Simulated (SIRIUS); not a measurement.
Set up this calculation in SIRIUS 7.10.0, as the native input.

```yaml
Task: single point
Functional: PBE
Potentials_or_basis: PseudoDojo 0.4.1 PBE standard (scalar relativistic)
Cutoff: 1152 eV
Density_cutoff: 4606 eV
k_mesh: 8 × 8 × 5
Occupations: fermi-dirac, width 0.05 eV
Spin: no spin polarisation
Libxc_names: "[\"XC_GGA_X_PBE\", \"XC_GGA_C_PBE\"]"
Energy_tol: 1e-08 Ha
Density_tol: 1e-06
Mixer: anderson
Mixing_beta: 0.7
Max_scf: 100
Radial_cutoff_for_the_potentials'_integrals: 6.5 bohr
```

HfTaNO3:

```xyz
6
Lattice="3.5235 0.0000 0.0000 0.0000 3.5896 0.0000 0.0000 0.0000 5.2943" Properties=species:S:1:pos:R:3 pbc="T T T"
Ta    1.7617    1.7948    4.0272
Hf    0.0000    0.0000    1.2604
O     0.0000    1.7948    0.3135
O     1.7617    0.0000    2.3208
O     0.0000    1.7948    3.0421
N     1.7617    0.0000    4.9188
```

The cell comes from a database or a generator and needn't be the stable form of this composition.

These files were run (other wordings do the same):

sirius.json

```json
{
  "control": {
    "processing_unit": "cpu",
    "verbosity": 2,
    "num_bands_to_print": 34,
    "print_forces": true,
    "print_stress": true
  },
  "parameters": {
    "electronic_structure_method": "pseudopotential",
    "xc_functionals": ["XC_GGA_X_PBE", "XC_GGA_C_PBE"],
    "gk_cutoff": 9.2,
    "pw_cutoff": 18.4,
    "ngridk": [8, 8, 5],
    "shiftk": [0, 0, 0],
    "smearing": "fermi_dirac",
    "smearing_width": 0.0018374661,
    "num_bands": 34,
    "num_mag_dims": 0,
    "num_dft_iter": 100,
    "energy_tol": 1e-08,
    "density_tol": 1e-06
  },
  "iterative_solver": {
    "type": "davidson",
    "min_tolerance": 1e-09,
    "tolerance_scale": [0.1, 0.25]
  },
  "mixer": {
    "type": "anderson",
    "beta": 0.7,
    "max_history": 8
  },
  "settings": {
    "tol_ne": 1e-10,
    "pseudo_grid_cutoff": 6.5
  },
  "unit_cell": {
    "lattice_vectors": [
      [6.658364962443, 0.0, 0.0],
      [0.0, 6.783340109969, 0.0],
      [0.0, 0.0, 10.004684425026]
    ],
    "atom_coordinate_units": "lattice",
    "atom_types": ["Ta", "Hf", "O", "N"],
    "atom_files": {
      "Ta": "Ta.json",
      "Hf": "Hf.json",
      "N": "N.json",
      "O": "O.json"
    },
    "atoms": {
      "Ta": [
        [0.5, 0.5, 0.760672]
      ],
      "Hf": [
        [0.0, 0.0, 0.238067]
      ],
      "O": [
        [0.0, 0.5, 0.059211],
        [0.5, 0.0, 0.438362],
        [0.0, 0.5, 0.57461]
      ],
      "N": [
        [0.5, 0.0, 0.929078]
      ]
    }
  }
}
```

Potentials or basis: PseudoDojo 0.4.1 PBE standard (scalar relativistic).

Command:

```bash
$ upf_to_json Ta.upf
$ upf_to_json Hf.upf
$ upf_to_json N.upf
$ upf_to_json O.upf
$ OMP_NUM_THREADS=1 sirius.scf --input=sirius.json --output=out.json --task=0
```

Results of the run:

| Item | Value |
| --- | --- |
| Pressure | -1.4 GPa |
| Largest force | 0.194 eV/Å |
| Band gap on the k mesh | 1.94 eV |

Caveat: spin-orbit coupling is left out, which moves the levels of the heavy elements; an odd mesh through Γ misses points on the zone boundary, where band edges often lie.

Run time: 12 min on 1 thread of Arm Neoverse V1 (shared host), peak memory 2 GiB.
